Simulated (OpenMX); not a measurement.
# Si2N3 under changes of volume

One of the cells (12.645 Å³/atom); the others are scaled copies at fixed shape and fractional positions:

```
CELL_PARAMETERS angstrom
4.61950 -2.76664 0.00000
4.61950 2.76664 0.00000
0.00000 0.00000 4.94681
ATOMIC_POSITIONS crystal
Si 0.32985 0.02396 0.50713
Si 0.97528 0.66938 0.50713
Si 0.66837 0.97628 0.00713
Si 0.02295 0.33086 0.00713
N 0.34154 0.10393 0.16719
N 0.89530 0.65769 0.16719
N 0.65669 0.89630 0.66719
N 0.10293 0.34254 0.66719
N 0.77640 0.22283 0.02536
N 0.23070 0.77622 0.51737
```

The cell comes from a database or a generator and needn't be the stable form of this composition.

| Quantity | Value |
| --- | --- |
| Program | OpenMX 3.8.5 |
| Functional | PBE |
| Potentials or basis | OpenMX 2013 PBE set, Si7.0-s2p1d1, N6.0-s2p2, fixed grid of 56 × 56 × 60 points |
| k mesh | 7 × 7 × 7 |
| Occupations | fermi-dirac, width 0.05 eV |
| Spin | no spin polarisation |

| volume (Å³/atom) | energy over the lowest point (meV/atom) | largest force (eV/Å) |
| --- | --- | --- |
| 11.886 | 57.29 | 2.458 |
| 12.139 | 32.10 | 2.307 |
| 12.392 | 14.63 | 2.178 |
| 12.645 | 4.14 | 2.066 |
| 12.897 | 0.00 | 1.973 |
| 13.150 | ? | ? |
| 13.403 | 8.43 | 1.831 |

Q: What does the run at 13.150 Å³/atom give?

A: Energy over the lowest point 1.61 meV/atom; largest force 1.895 eV/Å.

Worked out: A Birch-Murnaghan fit of order 3 (a polynomial in V^(-2/3)) to the other rows has its minimum at 12.95 Å³/atom with B0 = V·E''(V) = 183 GPa and B' = 3.9 at fixed shape and positions, which overstates the stiffness. It gives 1.60 meV/atom at 13.150 Å³/atom, against the run's 1.61.

Energies are extrapolated to zero smearing.

Caveats: the basis of atomic orbitals isn't converged, which shifts pressures, moduli and gaps; forces of over 1 eV/Å show positions far from the minimum, so gaps and moduli don't describe the material at rest.

Time and hardware: 7 timed runs behind this (PBE single point; inputs of 10 atoms) needed 3.3 to 3.6 min of wall time each (median 3.5 min), on one thread of Arm Neoverse V1. Launch command: `openmx Si2N3.dat -nt 1 > Si2N3.std`. The hosts were shared with other jobs, which can slow a run.
